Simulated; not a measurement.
# CH₄BCl (built from SMILES CBCl): a barrier at many levels of theory, part 2 of 4

Gaussian basis.

### Step 8. B3LYP-D4/def2-TZVPP

The inputs:

r/in.yaml

```yaml
crystal:
  periodic: [false, false, false]
  atoms:
    - {symbol: B, position_ang: [-0.151320, 0.247050, -0.428687]}
    - {symbol: H, position_ang: [-0.930349, -0.817511, -0.647392]}
    - {symbol: C, position_ang: [0.402255, 0.057852, 0.866806]}
    - {symbol: H, position_ang: [-0.125944, -0.956351, -1.011008]}
    - {symbol: Cl, position_ang: [-0.448409, 1.545814, -1.579667]}
    - {symbol: H, position_ang: [0.437420, -0.927984, 1.319329]}
    - {symbol: H, position_ang: [0.816446, 0.851229, 1.480619]}
basis:
  gaussian: {orbitals: def2-TZVPP}
hamiltonian: {xc: {name: B3LYP}, dispersion: d4}
```

ts/in.yaml

```yaml
crystal:
  periodic: [false, false, false]
  atoms:
    - {symbol: B, position_ang: [-0.044946, 0.549188, -0.310863]}
    - {symbol: H, position_ang: [-0.962024, -1.062992, -0.787165]}
    - {symbol: C, position_ang: [0.440447, 0.135632, 0.925770]}
    - {symbol: H, position_ang: [-0.277373, -1.180459, -1.106149]}
    - {symbol: Cl, position_ang: [-0.452207, 1.578116, -1.607675]}
    - {symbol: H, position_ang: [0.426075, -0.885141, 1.280790]}
    - {symbol: H, position_ang: [0.870129, 0.865756, 1.605293]}
basis:
  gaussian: {orbitals: def2-TZVPP}
hamiltonian: {xc: {name: B3LYP}, dispersion: d4}
```

p/in.yaml

```yaml
crystal:
  periodic: [false, false, false]
  atoms:
    - {symbol: B, position_ang: [0.120843, 1.029899, -0.103038]}
    - {symbol: H, position_ang: [-1.205142, -1.695791, -1.143144]}
    - {symbol: C, position_ang: [0.537431, 0.389771, 1.043968]}
    - {symbol: H, position_ang: [-0.495823, -1.800481, -1.351492]}
    - {symbol: Cl, position_ang: [-0.379820, 1.827629, -1.493851]}
    - {symbol: H, position_ang: [0.380281, -0.670885, 1.203359]}
    - {symbol: H, position_ang: [1.042328, 0.919957, 1.844198]}
basis:
  gaussian: {orbitals: def2-TZVPP}
hamiltonian: {xc: {name: B3LYP}, dispersion: d4}
```

The same command starts each run, in its folder.

Launch:

```
$ dft run in.yaml --threads 2 --pin off --events-out ev --progress --plain --max-ram 4352MiB
```

Output in r, cut to the lines that bear on the results:

```text
Functional definition: B3LYP
  name "B3LYP"
  cite "Stephens, Devlin, Chabalowski & Frisch, J. Phys. Chem. 98, 11623 (1994) doi:10.1021/j100096a001"
  cite "Becke, Phys. Rev. A 38, 3098 (1988) doi:10.1103/PhysRevA.38.3098"
  cite "Lee, Yang & Parr, Phys. Rev. B 37, 785 (1988) doi:10.1103/PhysRevB.37.785"
  cite "Vosko, Wilk & Nusair, Can. J. Phys. 58, 1200 (1980) doi:10.1139/p80-159"
[...]
898 factors; their error is unknown
[...]
mean field -14301.51811554 eV, -525.5710968288 hartree, gradient 1.7e-5 eV, S^2 0.000000; 0 other end points of the search recorded, 0 dependent functions left out
reference -14301.51835085 eV, -525.5711054762 hartree; 16, 16 occupied and 144, 144 virtual orbitals, 898 factors
Total energy: -14301.68899338 eV, -525.5773764737 hartree
```

Log of ts, cut to the lines that bear on the results:

```text
[... 6 set-up lines as earlier in the session ...]
[...]
898 factors; their error is unknown
[...]
mean field -14301.38139781 eV, -525.5660725449 hartree, gradient 1.2e-5 eV, S^2 0.000000; 0 other end points of the search recorded, 0 dependent functions left out
reference -14301.38163734 eV, -525.5660813475 hartree; 16, 16 occupied and 144, 144 virtual orbitals, 898 factors
Total energy: -14301.56785908 eV, -525.5729248703 hartree
```

p printed, cut to the lines that bear on the results:

```text
[... 6 set-up lines as earlier in the session ...]
[...]
898 factors; their error is unknown
[...]
mean field -14301.59531908 eV, -525.5739340066 hartree, gradient 6.5e-5 eV, S^2 0.000000; 0 other end points of the search recorded, 0 dependent functions left out
reference -14301.59557313 eV, -525.5739433428 hartree; 16, 16 occupied and 144, 144 virtual orbitals, 898 factors
Total energy: -14301.75814163 eV, -525.5799176251 hartree
```

Times: 2 s (r), 2.5 s (ts), 2.4 s (p) on 2 threads of Arm Neoverse V1, shared host.

At this level: barrier 2.8 kcal/mol, step energy -1.6 kcal/mol.

### Step 9. r2SCAN0-D4/def2-TZVPP

The same edit goes into each in.yaml of step 8 (r, ts, p):

```diff
-hamiltonian: {xc: {name: B3LYP}, dispersion: d4}
+hamiltonian: {xc: {name: r2SCAN0}, dispersion: d4}
```

One command serves all of them, each in its own folder.

Launch:

```
$ dft run in.yaml --threads 2 --pin off --events-out ev --progress --plain --max-ram 4352MiB
```

Log of r, cut to the lines that bear on the results:

```text
Functional definition: r2SCAN0
  name "r2SCAN0"
  cite "Bursch, Neugebauer, Ehlert & Grimme, J. Chem. Phys. 156, 134105 (2022) doi:10.1063/5.0086040"
[... 3 set-up lines as earlier in the session ...]
[...]
910 factors; their error is unknown
[...]
mean field -14298.53792067 eV, -525.4615766875 hartree, gradient 3.9e-5 eV, S^2 0.000000; 0 other end points of the search recorded, 0 dependent functions left out
reference -14298.53792883 eV, -525.4615769872 hartree; 16, 16 occupied and 144, 144 virtual orbitals, 910 factors
Total energy: -14298.56671590 eV, -525.4626348927 hartree
```

Log of ts, cut to the lines that bear on the results:

```text
[... 6 set-up lines as earlier in the session ...]
[...]
910 factors; their error is unknown
[...]
mean field -14298.34060578 eV, -525.4543254991 hartree, gradient 1.8e-5 eV, S^2 0.000000; 0 other end points of the search recorded, 0 dependent functions left out
reference -14298.34061401 eV, -525.4543258014 hartree; 16, 16 occupied and 144, 144 virtual orbitals, 910 factors
Total energy: -14298.37234196 eV, -525.4554917820 hartree
```

Log of p, cut to the lines that bear on the results:

```text
[... 6 set-up lines as earlier in the session ...]
[...]
910 factors; their error is unknown
[...]
mean field -14298.48272881 eV, -525.4595484241 hartree, gradient 7.1e-5 eV, S^2 0.000000; 0 other end points of the search recorded, 0 dependent functions left out
reference -14298.48273766 eV, -525.4595487492 hartree; 16, 16 occupied and 144, 144 virtual orbitals, 910 factors
Total energy: -14298.51284037 eV, -525.4606550036 hartree
```

They took 4 s (r), 3.7 s (ts), 3.6 s (p) on 2 threads of Arm Neoverse V1, shared host.

Barrier 4.5 kcal/mol; end less start +1.2 kcal/mol.

### Step 10. BHLYP-D4/def2-TZVPP

The same edit goes into each in.yaml of step 9 (r, ts, p):

```diff
-hamiltonian: {xc: {name: r2SCAN0}, dispersion: d4}
+hamiltonian: {xc: {name: BHLYP}, dispersion: d4}
```

Each run has its own folder and the same command.

Launch:

```
$ dft run in.yaml --threads 2 --pin off --events-out ev --progress --plain --max-ram 4352MiB
```

Output in r, cut to the lines that bear on the results:

```text
Functional definition: BHLYP
  name "BHLYP"
  cite "Becke, J. Chem. Phys. 98, 1372 (1993) doi:10.1063/1.464304"
[... 2 set-up lines as earlier in the session ...]
[...]
1010 factors; their error is unknown
[...]
mean field -14299.55523744 eV, -525.4989623892 hartree, gradient 7.5e-5 eV, S^2 0.000000; 0 other end points of the search recorded, 0 dependent functions left out
reference -14299.55539556 eV, -525.4989681999 hartree; 16, 16 occupied and 144, 144 virtual orbitals, 1010 factors
Total energy: -14299.67903488 eV, -525.5035118611 hartree
```

ts printed, cut to the lines that bear on the results:

```text
[... 5 set-up lines as earlier in the session ...]
[...]
1010 factors; their error is unknown
[...]
mean field -14299.47106194 eV, -525.4958689968 hartree, gradient 8.4e-5 eV, S^2 0.000000; 0 other end points of the search recorded, 0 dependent functions left out
reference -14299.47122333 eV, -525.4958749278 hartree; 16, 16 occupied and 144, 144 virtual orbitals, 1010 factors
Total energy: -14299.60715407 eV, -525.5008702900 hartree
```

p printed, cut to the lines that bear on the results:

```text
[... 5 set-up lines as earlier in the session ...]
[...]
1010 factors; their error is unknown
[...]
mean field -14299.68762792 eV, -525.5038276496 hartree, gradient 6.1e-5 eV, S^2 0.000000; 0 other end points of the search recorded, 0 dependent functions left out
reference -14299.68779970 eV, -525.5038339625 hartree; 16, 16 occupied and 144, 144 virtual orbitals, 1010 factors
Total energy: -14299.81046634 eV, -525.5083418783 hartree
```

They took 2.6 s (r), 2.3 s (ts), 2.3 s (p) on 2 threads of Arm Neoverse V1, shared host.

This gives 1.7 kcal/mol for the barrier and -3.0 kcal/mol for the step.

### Step 11. CAM-B3LYP-D4/def2-TZVPP

The same edit goes into each in.yaml of step 10 (r, ts, p):

```diff
-hamiltonian: {xc: {name: BHLYP}, dispersion: d4}
+hamiltonian: {xc: {name: CAM-B3LYP}, dispersion: d4}
```

One command serves all of them, each in its own folder.

Launch:

```
$ dft run in.yaml --threads 2 --pin off --events-out ev --progress --plain --max-ram 4352MiB
```

Log of r, cut to the lines that bear on the results:

```text
Functional definition: CAM-B3LYP
  name "CAM-B3LYP"
  cite "Yanai, Tew & Handy, Chem. Phys. Lett. 393, 51 (2004) doi:10.1016/j.cplett.2004.06.011"
  cite "Iikura, Tsuneda, Yanai & Hirao, J. Chem. Phys. 115, 3540 (2001) doi:10.1063/1.1383587"
[... 2 set-up lines as earlier in the session ...]
[...]
  # Exact exchange under (alpha + beta erf(omega r))/r, Becke's under what is left of 1/r.
[...]
898 factors; their error is unknown
218 factors; integrals over basis functions are off by at most 1.3e-5 eV
[...]
mean field -14299.94006390 eV, -525.5131045008 hartree, gradient 7.6e-5 eV, S^2 0.000000; 0 other end points of the search recorded, 0 dependent functions left out
reference -14299.94017866 eV, -525.5131087183 hartree; 16, 16 occupied and 144, 144 virtual orbitals, 898 factors
Total energy: -14300.02788663 eV, -525.5163319266 hartree
```

Output in ts, cut to the lines that bear on the results:

```text
[... 6 set-up lines as earlier in the session ...]
[...]
  # Exact exchange under (alpha + beta erf(omega r))/r, Becke's under what is left of 1/r.
[...]
898 factors; their error is unknown
218 factors; integrals over basis functions are off by at most 1.4e-5 eV
[...]
mean field -14299.80220979 eV, -525.5080384556 hartree, gradient 6.3e-5 eV, S^2 0.000000; 0 other end points of the search recorded, 0 dependent functions left out
reference -14299.80232671 eV, -525.5080427523 hartree; 16, 16 occupied and 144, 144 virtual orbitals, 898 factors
Total energy: -14299.89861585 eV, -525.5115813130 hartree
```

Output in p, cut to the lines that bear on the results:

```text
[... 6 set-up lines as earlier in the session ...]
[...]
  # Exact exchange under (alpha + beta erf(omega r))/r, Becke's under what is left of 1/r.
[...]
898 factors; their error is unknown
218 factors; integrals over basis functions are off by at most 2.5e-5 eV
[...]
mean field -14299.99499758 eV, -525.5151232762 hartree, gradient 5.0e-5 eV, S^2 0.000000; 0 other end points of the search recorded, 0 dependent functions left out
reference -14299.99512195 eV, -525.5151278467 hartree; 16, 16 occupied and 144, 144 virtual orbitals, 898 factors
Total energy: -14300.08270955 eV, -525.5183466317 hartree
```

They took 2.7 s (r), 2.3 s (ts), 2.3 s (p) on 2 threads of Arm Neoverse V1, shared host.

Barrier 3.0 kcal/mol; end less start -1.3 kcal/mol.

### Step 12. wB97X-V/def2-TZVPP

The same edit goes into each in.yaml of step 11 (r, ts, p):

```diff
-hamiltonian: {xc: {name: CAM-B3LYP}, dispersion: d4}
+hamiltonian: {xc: {name: wB97X-V}}
```

One command serves all of them, each in its own folder.

Launch:

```
$ dft run in.yaml --threads 2 --pin off --events-out ev --progress --plain --max-ram 4352MiB
```

r printed, cut to the lines that bear on the results:

```text
Functional definition: wB97X-V
  name "wB97X-V"
  cite "Mardirossian & Head-Gordon, Phys. Chem. Chem. Phys. 16, 9904 (2014) doi:10.1039/C3CP54374A"
[... 2 set-up lines as earlier in the session ...]
[...]
      + integral(e_c_pw_opposite_spin*poly(b97_u_opposite, cos0, cos1)) + vv10(b, c)
895 factors; their error is unknown
208 factors; integrals over basis functions are off by at most 3.2e-5 eV
[...]
mean field -14298.31277255 eV, -525.4533026467 hartree, gradient 1.8e-5 eV, S^2 0.000000; 0 other end points of the search recorded, 0 dependent functions left out
reference -14298.31277083 eV, -525.4533025834 hartree; 16, 16 occupied and 144, 144 virtual orbitals, 895 factors
Total energy: -14298.31277083 eV, -525.4533025834 hartree
```

ts printed, cut to the lines that bear on the results:

```text
[... 5 set-up lines as earlier in the session ...]
[...]
      + integral(e_c_pw_opposite_spin*poly(b97_u_opposite, cos0, cos1)) + vv10(b, c)
895 factors; their error is unknown
209 factors; integrals over basis functions are off by at most 2.6e-5 eV
[...]
mean field -14298.19293938 eV, -525.4488988588 hartree, gradient 2.0e-5 eV, S^2 0.000000; 0 other end points of the search recorded, 0 dependent functions left out
reference -14298.19293764 eV, -525.4488987950 hartree; 16, 16 occupied and 144, 144 virtual orbitals, 895 factors
Total energy: -14298.19293764 eV, -525.4488987950 hartree
```

Log of p, cut to the lines that bear on the results:

```text
[... 5 set-up lines as earlier in the session ...]
[...]
      + integral(e_c_pw_opposite_spin*poly(b97_u_opposite, cos0, cos1)) + vv10(b, c)
895 factors; their error is unknown
210 factors; integrals over basis functions are off by at most 2.6e-5 eV
[...]
mean field -14298.36762460 eV, -525.4553184222 hartree, gradient 1.7e-5 eV, S^2 0.000000; 0 other end points of the search recorded, 0 dependent functions left out
reference -14298.36762272 eV, -525.4553183534 hartree; 16, 16 occupied and 144, 144 virtual orbitals, 895 factors
Total energy: -14298.36762272 eV, -525.4553183534 hartree
```

Times: 6.5 s (r), 6 s (ts), 6 s (p) on 2 threads of Arm Neoverse V1, shared host.

At this level: barrier 2.8 kcal/mol, step energy -1.3 kcal/mol.

### Step 13. wB97M-V/def2-TZVPP

The same edit goes into each in.yaml of step 12 (r, ts, p):

```diff
-hamiltonian: {xc: {name: wB97X-V}}
+hamiltonian: {xc: {name: wB97M-V}}
```

Each run has its own folder and the same command.

Launch:

```
$ dft run in.yaml --threads 2 --pin off --events-out ev --progress --plain --max-ram 4352MiB
```

r printed, cut to the lines that bear on the results:

```text
Functional definition: wB97M-V
  name "wB97M-V"
  cite "Mardirossian & Head-Gordon, J. Chem. Phys. 144, 214110 (2016) doi:10.1063/1.4952647"
[... 2 set-up lines as earlier in the session ...]
  # Of w^i u^j: cxij and so on, Table III.
[...]
  gx(w, u) = 1 - cx + cx01*u + cx10*w
[...]
      + integral(e_c_pw_mod_opposite_spin*gos(b97_w_opposite, b97_u_opposite)) + vv10(b, c)
895 factors; their error is unknown
208 factors; integrals over basis functions are off by at most 3.2e-5 eV
[...]
mean field -14298.96908085 eV, -525.4774215318 hartree, gradient 1.7e-5 eV, S^2 0.000000; 0 other end points of the search recorded, 0 dependent functions left out
reference -14298.96912270 eV, -525.4774230700 hartree; 16, 16 occupied and 144, 144 virtual orbitals, 895 factors
Total energy: -14298.96912270 eV, -525.4774230700 hartree
```

Log of ts, cut to the lines that bear on the results:

```text
[... 5 set-up lines as earlier in the session ...]
  # Of w^i u^j: cxij and so on, Table III.
[...]
  gx(w, u) = 1 - cx + cx01*u + cx10*w
[...]
      + integral(e_c_pw_mod_opposite_spin*gos(b97_w_opposite, b97_u_opposite)) + vv10(b, c)
895 factors; their error is unknown
209 factors; integrals over basis functions are off by at most 2.6e-5 eV
[...]
mean field -14298.86654954 eV, -525.4736535759 hartree, gradient 1.6e-5 eV, S^2 0.000000; 0 other end points of the search recorded, 0 dependent functions left out
reference -14298.86659167 eV, -525.4736551240 hartree; 16, 16 occupied and 144, 144 virtual orbitals, 895 factors
Total energy: -14298.86659167 eV, -525.4736551240 hartree
```

p printed, cut to the lines that bear on the results:

```text
[... 5 set-up lines as earlier in the session ...]
  # Of w^i u^j: cxij and so on, Table III.
[...]
  gx(w, u) = 1 - cx + cx01*u + cx10*w
[...]
      + integral(e_c_pw_mod_opposite_spin*gos(b97_w_opposite, b97_u_opposite)) + vv10(b, c)
895 factors; their error is unknown
210 factors; integrals over basis functions are off by at most 2.6e-5 eV
[...]
mean field -14299.02757352 eV, -525.4795710980 hartree, gradient 1.6e-5 eV, S^2 0.000000; 0 other end points of the search recorded, 0 dependent functions left out
reference -14299.02761888 eV, -525.4795727647 hartree; 16, 16 occupied and 144, 144 virtual orbitals, 895 factors
Total energy: -14299.02761888 eV, -525.4795727647 hartree
```

They took 7 s (r), 7 s (ts), 6.5 s (p) on 2 threads of Arm Neoverse V1, shared host.

At this level: barrier 2.4 kcal/mol, step energy -1.3 kcal/mol.

### Step 14. B2PLYP/def2-TZVPP

The same edit goes into each in.yaml of step 13 (r, ts, p):

```diff
-hamiltonian: {xc: {name: wB97M-V}}
+hamiltonian: {xc: {name: B2PLYP}}
```

The same command starts each run, in its folder.

Launch:

```
$ dft run in.yaml --threads 2 --pin off --events-out ev --progress --plain --max-ram 4352MiB
```

r printed, cut to the lines that bear on the results:

```text
Functional definition: B2PLYP
  name "B2PLYP"
  cite "Grimme, J. Chem. Phys. 124, 034108 (2006) doi:10.1063/1.2148954"
[... 2 set-up lines as earlier in the session ...]
[...]
930 factors; integrals over basis functions are off by at most 9.7e-4 eV
[...]
mean field -14290.99010081 eV, -525.1841994236 hartree, gradient 6.3e-6 eV, S^2 0.000000; 0 other end points of the search recorded, 0 dependent functions left out
7 core orbitals not correlated: weight in the atoms' cores, before any rotation towards them, 1.000 or more for the frozen orbitals, at most 0.000 for the correlated occupied ones
reference -14290.99024874 eV, -525.1842048601 hartree; 9, 9 occupied and 144, 144 virtual orbitals, 930 factors
second order -16.39878919 eV of doubles, -0.00000000 eV of singles
Total energy: -14295.41792182 eV, -525.3469188446 hartree
```

ts printed, cut to the lines that bear on the results:

```text
[... 5 set-up lines as earlier in the session ...]
[...]
932 factors; integrals over basis functions are off by at most 9.6e-4 eV
[...]
mean field -14290.95424276 eV, -525.1828816647 hartree, gradient 2.6e-6 eV, S^2 0.000000; 0 other end points of the search recorded, 0 dependent functions left out
7 core orbitals not correlated: weight in the atoms' cores, before any rotation towards them, 1.000 or more for the frozen orbitals, at most 0.000 for the correlated occupied ones
reference -14290.95439380 eV, -525.1828872152 hartree; 9, 9 occupied and 144, 144 virtual orbitals, 932 factors
second order -16.03623225 eV of doubles, -0.00000000 eV of singles
Total energy: -14295.28417650 eV, -525.3420037949 hartree
```

Output in p, cut to the lines that bear on the results:

```text
[... 5 set-up lines as earlier in the session ...]
[...]
931 factors; integrals over basis functions are off by at most 9.3e-4 eV
[...]
mean field -14291.21653049 eV, -525.1925205610 hartree, gradient 3.5e-6 eV, S^2 0.000000; 0 other end points of the search recorded, 0 dependent functions left out
7 core orbitals not correlated: weight in the atoms' cores, before any rotation towards them, 1.000 or more for the frozen orbitals, at most 0.000 for the correlated occupied ones
reference -14291.21669112 eV, -525.1925264640 hartree; 9, 9 occupied and 144, 144 virtual orbitals, 931 factors
second order -15.82616690 eV of doubles, -0.00000000 eV of singles
Total energy: -14295.48975618 eV, -525.3495587086 hartree
```

They took 3.2 s (r), 3.2 s (ts), 2.8 s (p) on 2 threads of Arm Neoverse V1, shared host.

At this level: barrier 3.1 kcal/mol, step energy -1.7 kcal/mol.

### Step 15. PBE-QIDH/def2-TZVPP

The same edit goes into each in.yaml of step 14 (r, ts, p):

```diff
-hamiltonian: {xc: {name: B2PLYP}}
+hamiltonian: {xc: {name: PBE-QIDH}}
```

One command serves all of them, each in its own folder.

Launch:

```
$ dft run in.yaml --threads 2 --pin off --events-out ev --progress --plain --max-ram 4352MiB
```

r printed, cut to the lines that bear on the results:

```text
Functional definition: PBE-QIDH
  name "PBE-QIDH"
  cite "Brémond, Sancho-García, Pérez-Jiménez & Adamo, J. Chem. Phys. 141, 031101 (2014) doi:10.1063/1.4890314"
[... 1 set-up line as earlier in the session ...]
[...]
930 factors; integrals over basis functions are off by at most 9.7e-4 eV
[...]
mean field -14286.60402798 eV, -525.0230142201 hartree, gradient 4.7e-6 eV, S^2 0.000000; 0 other end points of the search recorded, 0 dependent functions left out
7 core orbitals not correlated: weight in the atoms' cores, before any rotation towards them, 1.000 or more for the frozen orbitals, at most 0.000 for the correlated occupied ones
reference -14286.60403876 eV, -525.0230146165 hartree; 9, 9 occupied and 144, 144 virtual orbitals, 930 factors
second order -15.18778880 eV of doubles, -0.00000000 eV of singles
Total energy: -14291.66663503 eV, -525.2090615978 hartree
```

Log of ts, cut to the lines that bear on the results:

```text
[... 4 set-up lines as earlier in the session ...]
[...]
932 factors; integrals over basis functions are off by at most 9.6e-4 eV
[...]
mean field -14286.51900273 eV, -525.0198895999 hartree, gradient 3.8e-6 eV, S^2 0.000000; 0 other end points of the search recorded, 0 dependent functions left out
7 core orbitals not correlated: weight in the atoms' cores, before any rotation towards them, 1.000 or more for the frozen orbitals, at most 0.000 for the correlated occupied ones
reference -14286.51901370 eV, -525.0198900030 hartree; 9, 9 occupied and 144, 144 virtual orbitals, 932 factors
second order -14.84598670 eV of doubles, -0.00000000 eV of singles
Total energy: -14291.46767593 eV, -525.2017499858 hartree
```

p printed, cut to the lines that bear on the results:

```text
[... 4 set-up lines as earlier in the session ...]
[...]
931 factors; integrals over basis functions are off by at most 9.3e-4 eV
[...]
mean field -14286.72587473 eV, -525.0274920058 hartree, gradient 4.9e-6 eV, S^2 0.000000; 0 other end points of the search recorded, 0 dependent functions left out
7 core orbitals not correlated: weight in the atoms' cores, before any rotation towards them, 1.000 or more for the frozen orbitals, at most 0.000 for the correlated occupied ones
reference -14286.72588651 eV, -525.0274924387 hartree; 9, 9 occupied and 144, 144 virtual orbitals, 931 factors
second order -14.64618979 eV of doubles, -0.00000000 eV of singles
Total energy: -14291.60794978 eV, -525.2069049545 hartree
```

They took 3.5 s (r), 3.3 s (ts), 2.9 s (p) on 2 threads of Arm Neoverse V1, shared host.

Barrier 4.6 kcal/mol; end less start +1.4 kcal/mol.

[end of part 2 of 4]
